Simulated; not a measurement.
# GdNi (Cmcm): equation of state, part 3 of 4

How stiff is GdNi (Cmcm)? Energies and pressures are computed at volumes on both sides of the relaxed cell and fitted.

DFT PBE, scalar-relativistic, plane waves, PAW. Earlier steps stand in the parts before.

## Step 4: Volume × 0.960

File input.yaml:

```yaml
crystal:
  lattice:
    - [1.8644010806, -5.1092488628, 0.0]
    - [1.8644010806, 5.1092488628, 0.0]
    - [0.0, 0.0, 4.1631363692]
  atoms:
    - { symbol: Gd, position: [0.8606604995, 0.1393395005, 0.25], spin: 7.69 }
    - { symbol: Gd, position: [0.1393395005, 0.8606604995, 0.75], spin: 7.69 }
    - { symbol: Ni, position: [0.5726492862, 0.4273507138, 0.25], spin: -0.05 }
    - { symbol: Ni, position: [0.4273507138, 0.5726492862, 0.75], spin: -0.05 }
basis:
  ecutwfc: 420
  ecutrho_ratio: 4
kpoints:
  mp_grid: { grid: [12, 12, 10] }
hamiltonian:
  xc: pbe
scf:
  occupations: { method: gaussian, width: 0.05 }
output:
  forces: true
  stress: true
  eigenvalues: true
  populations: true
magnetization:
  spin_polarized: true
relax:
  f_tol: 0.01
  max_steps: 40
  cell: { stress_tol: 0.1, fix: [volume] }
```

Started as:

```sh
dft run input.yaml --threads 4 --pin off --max-ram 10240MiB --backend cpu --events-out ev --progress --plain --runs-dir out
```

The program printed:

```text
Warning: RAYON_NUM_THREADS=4 ignored (pool sized by the plan → 4); use --threads N
Gd: projections on atomic orbitals take those of the free atom [Kr 4d10] 4f7 5s2 5p6 5d1 6s2, of charge +0.00 (hamiltonian.pseudopotentials.projection_atoms); the dataset's partial waves leave at most 2.5e-4 of an orbital's norm unspanned inside its sphere
Engine: dft, aarch64-unknown-linux-gnu
Pseudopotentials: kind: paw
Pseudopotential: Gd, paw, valence charge 18, recommended cutoff 420 eV (normal), Gd.paw
Pseudopotential: Ni, paw, valence charge 18, recommended cutoff 420 eV (normal), Ni.paw
Functional definition: PBE
  parameter kappa = 0.804
  parameter beta = 0.06672455060314922
  exchange = pbe_x(kappa = kappa, mu = beta*pi^2/3)
  correlation = pbe_c(beta = beta)
Crystal: 4 atoms, lattice volume = 79.313 Å³
Basis set: ecut = 420 eV, 1547 PW (Γ), exchange–correlation on 80×80×60 points (8 copies of the dense FFT grid, shifted against one another)
Bands: 53, of which v1, the nominal top of the filled ones, is band 36 counted from 1 (35 counted from 0)
Symmetry: 8 space group operations
Space group: Cmcm (ITA 63), of the structure as read, at distance tolerance 4.3e-5 Å
Magnetic group: BNS 63.457 (UNI 555), of the structure as read, at distance tolerance 4.3e-5 Å
k-points: 258 of 1440
Non-local potential: Gd, projectors of the file, l = 0: 3, l = 1: 2, l = 2: 2, l = 3: 3
Non-local potential: Ni, projectors of the file, l = 0: 3, l = 1: 2, l = 2: 3, l = 3: 1
PAW form: soft (Blöchl's): semilocal exchange-correlation on the pseudo side does not see the compensation charge
PAW one-centre angular grid: Gd, 590 points (default); XC on 64 Gauss nodes
PAW one-centre angular grid: Ni, 590 points (default); XC on 64 Gauss nodes
Initial density: superposition of atomic densities (chi_scale 0.1, normalization cell)
Starting moments: Σ|m| = 15.48 μB on 4 of 4 sites
Initial wavefunctions: pseudopotential atomic-orbital guess
Functional: x = pbe(κ = 0.804, μ = 0.2195149727645171), c = pbe(β = 0.06672455060314922)
SCF iter   1: F=—  HF=-30341.890326 eV  |F-HF|=—  |Δ(HF+E_count)|=         —  Δρ=3.68e-2 (↑1.50e-2 ↓3.68e-2)  dr2=2.63e0  dr2_m=2.43e-1  M=14.246 μB ∫|m|=14.355 μB  β_m=0.30  ethr=3.10e-3  ⟨swp⟩=6.0  Hψ=90201  notcnv=0  defer=21
Mixer restart at iter 1: flushing history
preconditioner: auto → Kerker (q_TF=auto, 2.685 Å⁻¹)  [metal: Δε(μ)=0.002 eV  Ē_g=9.168 eV  σ=0.050 eV  W_gap=0.03  n_scr=26 (ndim 8)  ℏωp=30.1 eV  f_vac=0.000  D(μ)=3.99/eV (n_scr^D=38)]
spin=Collinear: Kerker preconditioning applied to the charge; magnetization (m = ρ↑ − ρ↓) channel mixes plain (no charge-response kernel on spin).
SCF iter   2: F=—  HF=-30343.244178 eV  |F-HF|=—  |Δ(HF+E_count)|=    1.35e0  Δρ=3.30e-2 (↑1.95e-2 ↓3.30e-2)  dr2=2.86e0  dr2_m=1.99e-1  M=14.270 μB ∫|m|=14.368 μB  β_m=0.65  ethr=3.10e-3  ⟨swp⟩=2.5  Hψ=40159  notcnv=0  defer=2292
SCF iter   3: F=—  HF=-30345.180067 eV  |F-HF|=—  |Δ(HF+E_count)|=    1.94e0  Δρ=2.36e-2 (↑1.63e-2 ↓2.36e-2)  dr2=2.04e0  dr2_m=1.07e-1  M=14.312 μB ∫|m|=14.403 μB  β_m=0.39  ethr=3.10e-3  ⟨swp⟩=3.4  Hψ=48653  notcnv=0  defer=2292
SCF iter   4: F=—  HF=-30345.524036 eV  |F-HF|=—  |Δ(HF+E_count)|=   3.44e-1  Δρ=1.41e-2 (↑8.13e-3 ↓1.41e-2)  dr2=8.03e-1  dr2_m=1.79e-2  M=14.371 μB ∫|m|=14.474 μB  β_m=0.61  ethr=2.83e-3  ⟨swp⟩=2.6  Hψ=41901  notcnv=0  defer=2338
SCF iter   5: F=—  HF=-30345.182692 eV  |F-HF|=—  |Δ(HF+E_count)|=   3.41e-1  Δρ=1.30e-2 (↑1.30e-2 ↓1.24e-2)  dr2=2.68e-1  dr2_m=2.61e-3  M=14.434 μB ∫|m|=14.553 μB  β_m=0.77  ethr=1.12e-3  ⟨swp⟩=3.1  Hψ=55282  notcnv=0  defer=2327
SCF iter   6: F=—  HF=-30345.449218 eV  |F-HF|=—  |Δ(HF+E_count)|=         —  Δρ=1.06e-2 (↑1.06e-2 ↓9.10e-3)  dr2=1.96e-1  dr2_m=1.54e-3  M=14.416 μB ∫|m|=14.564 μB  β_m=0.77  ethr=3.72e-4  ⟨swp⟩=3.3  Hψ=53327  notcnv=0  defer=2337
Mixer restart at iter 6: flushing history
SCF iter   7: F=—  HF=-30345.588206 eV  |F-HF|=—  |Δ(HF+E_count)|=   1.39e-1  Δρ=1.32e-2 (↑1.32e-2 ↓1.30e-2)  dr2=2.96e-1  dr2_m=1.86e-4  M=14.415 μB ∫|m|=14.547 μB  β_m=0.56  ethr=2.72e-4  ⟨swp⟩=3.0  Hψ=57846  notcnv=0  defer=2337
SCF iter   8: F=—  HF=-30345.494905 eV  |F-HF|=—  |Δ(HF+E_count)|=   9.33e-2  Δρ=1.60e-3 (↑9.05e-4 ↓1.60e-3)  dr2=5.16e-3  dr2_m=2.33e-4  M=14.412 μB ∫|m|=14.555 μB  β_m=0.73  ethr=2.72e-4  ⟨swp⟩=3.0  Hψ=46363  notcnv=0  defer=2330
SCF iter   9: F=—  HF=-30345.498113 eV  |F-HF|=—  |Δ(HF+E_count)|=   3.21e-3  Δρ=1.16e-3 (↑1.11e-3 ↓1.16e-3)  dr2=3.87e-3  dr2_m=1.80e-4  M=14.406 μB ∫|m|=14.547 μB  β_m=0.71  ethr=7.17e-6  ⟨swp⟩=2.2  Hψ=49032  notcnv=0  defer=2330
SCF iter  10: F=—  HF=-30345.497130 eV  |F-HF|=—  |Δ(HF+E_count)|=   9.83e-4  Δρ=9.74e-4 (↑9.74e-4 ↓7.46e-4)  dr2=1.25e-3  dr2_m=1.66e-5  M=14.403 μB ∫|m|=14.539 μB  β_m=0.77  ethr=5.38e-6  ⟨swp⟩=2.0  Hψ=43877  notcnv=0  defer=2330
SCF iter  11: F=—  HF=-30345.497373 eV  |F-HF|=—  |Δ(HF+E_count)|=   2.43e-4  Δρ=4.65e-4 (↑4.65e-4 ↓3.55e-4)  dr2=2.73e-4  dr2_m=4.28e-6  M=14.403 μB ∫|m|=14.539 μB  β_m=0.81  ethr=1.74e-6  ⟨swp⟩=2.3  Hψ=37499  notcnv=0  defer=2330
SCF iter  12: F=—  HF=-30345.497398 eV  |F-HF|=—  |Δ(HF+E_count)|=   2.49e-5  Δρ=5.94e-5 (↑5.94e-5 ↓4.54e-5)  dr2=6.97e-6  dr2_m=2.57e-7  M=14.403 μB ∫|m|=14.538 μB  β_m=0.90  ethr=3.79e-7  ⟨swp⟩=2.1  Hψ=38750  notcnv=0  defer=2330
SCF iter  13: F=—  HF=-30345.497399 eV  |F-HF|=—  |Δ(HF+E_count)|=   8.76e-7  Δρ=2.36e-5 (↑2.36e-5 ↓2.07e-5)  dr2=1.01e-6  dr2_m=9.02e-9  M=14.403 μB ∫|m|=14.538 μB  β_m=0.95  ethr=9.68e-9  ⟨swp⟩=2.0  Hψ=43954  notcnv=0  defer=2330
SCF iter  14: F=—  HF=-30345.497400 eV  |F-HF|=—  |Δ(HF+E_count)|=   5.29e-7  Δρ=1.02e-5 (↑9.06e-6 ↓1.02e-5)  dr2=2.38e-7  dr2_m=9.12e-10  M=14.403 μB ∫|m|=14.538 μB  β_m=0.98  ethr=1.40e-9  ⟨swp⟩=2.0  Hψ=40235  notcnv=0  defer=2330
SCF iter  15: F=—  HF=-30345.497400 eV  |F-HF|=—  |Δ(HF+E_count)|=   3.36e-9  Δρ=2.20e-6 (↑2.20e-6 ↓1.55e-6)  dr2=8.09e-9  dr2_m=2.33e-10  M=14.404 μB ∫|m|=14.538 μB  β_m=0.99  ethr=3.31e-10  ⟨swp⟩=2.0  Hψ=37778  notcnv=0  defer=2330
SCF iter  16: F=-30345.497400 eV  HF=-30345.497400 eV  |F-HF|=1.29e-8  |Δ(HF+E_count)|=   3.52e-9  Δρ=2.47e-6 (↑2.47e-6 ↓2.14e-6)  dr2=1.46e-8  dr2_m=5.89e-11  M=14.404 μB ∫|m|=14.538 μB  ethr=1.12e-11  ⟨swp⟩=10.4  Hψ=110850  notcnv=0
SCF 1 converged in 16 iterations: F = -30345.497400 eV  dr2 = 1.46e-8
relax step   1: F+E_penalty+E_count = -30345.49739954 eV  Δ(F+E_penalty+E_count) = +0.000e0 eV  max|allowed force component| = 5.186e-2 eV/Å  Δτ_max = 0.0000 Å  P = +3.274 GPa  Ω = 79.313 Å³  fix = [volume]  reactions: volume +3.274 GPa  (16 SCF iters, dr2 threshold 1.00e-7 eV, accepted)
[... 19 lines left out ...]
relax step   2: F+E_penalty+E_count = -30345.49624112 eV  Δ(F+E_penalty+E_count) = +1.158e-3 eV  max|allowed force component| = 1.251e-1 eV/Å  Δτ_max = 0.0182 Å  P = +3.055 GPa  Ω = 79.313 Å³  fix = [volume]  (11 SCF iters, dr2 threshold 1.68e-7 eV, rejected (line search))
[... 17 lines left out ...]
relax step   3: F+E_penalty+E_count = -30345.49816204 eV  Δ(F+E_penalty+E_count) = -7.625e-4 eV  max|allowed force component| = 1.981e-2 eV/Å  Δτ_max = 0.0049 Å  P = +3.162 GPa  Ω = 79.313 Å³  energy of the carried Pulay correction = +6.471e-18 eV  fix = [volume]  reactions: volume +3.162 GPa  (13 SCF iters, accepted)
[... 14 lines left out ...]
relax step   4: F+E_penalty+E_count = -30345.49877457 eV  Δ(F+E_penalty+E_count) = -6.125e-4 eV  max|allowed force component| = 8.581e-3 eV/Å  Δτ_max = 0.0045 Å  P = +3.072 GPa  Ω = 79.313 Å³  energy of the carried Pulay correction = -3.236e-18 eV  fix = [volume]  reactions: volume +3.072 GPa  (9 SCF iters, dr2 threshold 5.31e-8 eV, accepted)
[... 14 lines left out ...]
relax step   5: F+E_penalty+E_count = -30345.49878853 eV  Δ(F+E_penalty+E_count) = -1.396e-5 eV  max|allowed force component| = 8.572e-3 eV/Å  Δτ_max = 0.0000 Å  P = +3.072 GPa  Ω = 79.313 Å³  fix = [volume]  reactions: volume +3.072 GPa  stress off target by 7.07e-2 GPa on what of the cell is left free  SCF on the basis re-selected at this cell (its energy is not comparable with the rows above)  (9 SCF iters)
basis re-selected at this cell: Δ(F+E_penalty+E_count) = -1.396e-5 eV, ΔP = +0.000 GPa vs the last step (what re-selecting the basis moved, of the pressure what is left beyond the Pulay correction that the steps carried, after the strain that the cell walked since its last selection, with what the two solves' SCF thresholds leave and, on support functions, any second-order correction that the steps lacked; it is no measure of the basis error at this ecutwfc). This SCF's stress stands 7.07e-2 GPa from its target on what of the cell is left free (relax.cell.stress_tol is 1.00e-1 GPa) and its largest allowed force component is 8.57e-3 eV/Å (relax.f_tol is 1.00e-2 eV/Å): within both
SCF converged after 9 iterations
Magnetization: 14.3921 μB (43.1960 up, 28.8040 down)
Absolute magnetization: 14.5194 μB (∫|ρ↑−ρ↓|, with the PAW one-centre terms)
Spin contamination: 0.0496 ħ² per cell (⟨S²⟩ above its minimum at these occupations)
Per-site moments (μB) at R_I (Å): [(6.978055188939998, 1.1768808855676642), (6.97805518894, 1.1768808855676642), (-0.022274916677063876, 1.0643405053124246), (-0.022274916677063474, 1.0643405053124246)]
Free energy (F): -30345.498789 eV
Harris-Foulkes:  -30345.498789 eV  (|F-HF|=3.64e-12)
Internal energy: -30345.494614 eV  (E = F + TS)
E sigma→0 (E₀):  -30345.496701 eV
Entropy (-TS):   -0.004175 eV (-1.044 meV/atom)
Fermi energy:    15.292448 eV
--- Per-component energies (eV) ---
  E_band       = -606.917270
  E_kinetic    = 1379.831343
  E_local      = -12282.283328  (includes V_loc(G=0)·N_el)
  E_nonlocal   = 1853.447449
  E_hartree    = 5219.401299
  E_xc         = -637.790842
  E_vxc        = -726.692442  (∫ρ·V_xc dr)
  E_paw        = -16164.144505  (= ΣΔE_a)
  E_vpaw       = -1270.024128  (= ΣTr[D̂ρ^β])
  E_aug_tail   = 0.001065  (compensation charges beyond the density's cutoff)
  E_ewald      = -9713.957095
  E_smearing   = -0.004175  (= −TS)
  E_closure    = -0.000000  (closes the sum)
  Σ components = -30345.498789   (vs F -30345.498789, Δ=0.00e0)
--- Forces (eV/Å), atoms counted from 1 ---
  atom   1  Gd     0.00000000     0.00434684     0.00000000
  atom   2  Gd     0.00000000    -0.00434684     0.00000000
  atom   3  Ni     0.00000000    -0.00857162     0.00000000
  atom   4  Ni     0.00000000     0.00857162     0.00000000
  max |Σ_I F_I| component: 0.00e0 eV/Å
--- Stress (GPa, compression-positive) ---
        3.103416       0.000000       0.000000
        0.000000       3.001289       0.000000
        0.000000       0.000000       3.111220
  P = ⅓ Tr σ = 3.0720 GPa (30.720 kbar)
--- Band table (eV; the first three rows and the last of 516) ---
  k-point 0 ↑: bands = ["-87.6452", "-87.6383", "-48.0766", "-48.0676", "-48.0458", "-48.0387", "-48.0314", "-48.0270", "-29.4377", "-29.3650", "-7.1902", "-7.0015", "-6.7700", "-6.6673", "-6.6559", "-6.6449", "8.8670", "10.9793", "10.9952", "10.9953", "11.0128", "11.0244", "11.0466", "11.0486", "11.0647", "11.0781", "11.0861", "11.1002", "11.1036", "11.1078", "11.1205", "11.8666", "12.3583", "12.6479", "12.6697", "13.0578", "13.5236", "13.7933", "13.9318", "13.9465", "14.0362", "14.1959", "16.1559", "16.3100", "16.3694", "17.1576", "17.5142", "17.7736", "18.5172", "19.0548", "19.9993", "20.3362", "20.7513"]
[... 3 lines left out ...]
--- Relaxed structure (4 steps of the walk, 3 accepted, 1 SCFs on fresh bases) ---
  F+E_penalty+E_count = -30345.49878853 eV   max|allowed force component| = 8.572e-3 eV/Å   (the final SCF, on the basis selected at the relaxed cell)
  cell:  # Å, volume = 79.3135 Å³
    - [1.8519827948039953, -5.094514061451109, 0.0]
    - [1.8519827948039953, 5.094514061451109, 0.0]
    - [0.0, 0.0, 4.203173593201441]
  atoms:
    - { symbol: Gd, position: [0.8604594311588987, 0.13954056884110133, 0.25] }
    - { symbol: Gd, position: [0.13954056884110133, 0.8604594311588987, 0.75] }
    - { symbol: Ni, position: [0.5734590152410483, 0.4265409847589517, 0.25] }
    - { symbol: Ni, position: [0.4265409847589517, 0.5734590152410483, 0.75] }
--- Löwdin populations: 4 sites ---
  site symbol       q [e]    m [muB]
     0     Gd     18.0975     7.2235
     1     Gd     18.0975     7.2235
     2     Ni     17.7445    -0.0381
     3     Ni     17.7445    -0.0381
  spilling = 0.004387 (of n_electrons = 72.000000)
```

It took 4.4 min on 4 threads of Arm Neoverse V1, shared host; peak memory 1.6 GiB.

Step by step:

| step | energy from step 1 (meV/atom) | largest force component (eV/Å) | pressure (GPa) | volume (Å³/atom) |
| --- | --- | --- | --- | --- |
| 1 | 0.0 | 0.052 | 3.27 | 19.828 |
| 2 | 0.3 | 0.125 | 3.05 | 19.828 |
| 3 | -0.2 | 0.020 | 3.16 | 19.828 |
| 4 | -0.3 | 0.009 | 3.07 | 19.828 |
| 5 | -0.3 | 0.009 | 3.07 | 19.828 |

Step 1 is the start. Step 2 was tried and not accepted. Step 5 repeats the geometry before it on a plane-wave basis chosen anew for the final cell, which leaves the energy as it was.

Read off: volume 19.828 Å³/atom, pressure 3.07 GPa, a metal on this mesh, moments in the atoms' spheres Gd 6.98 μB.

[end of part 3 of 4]
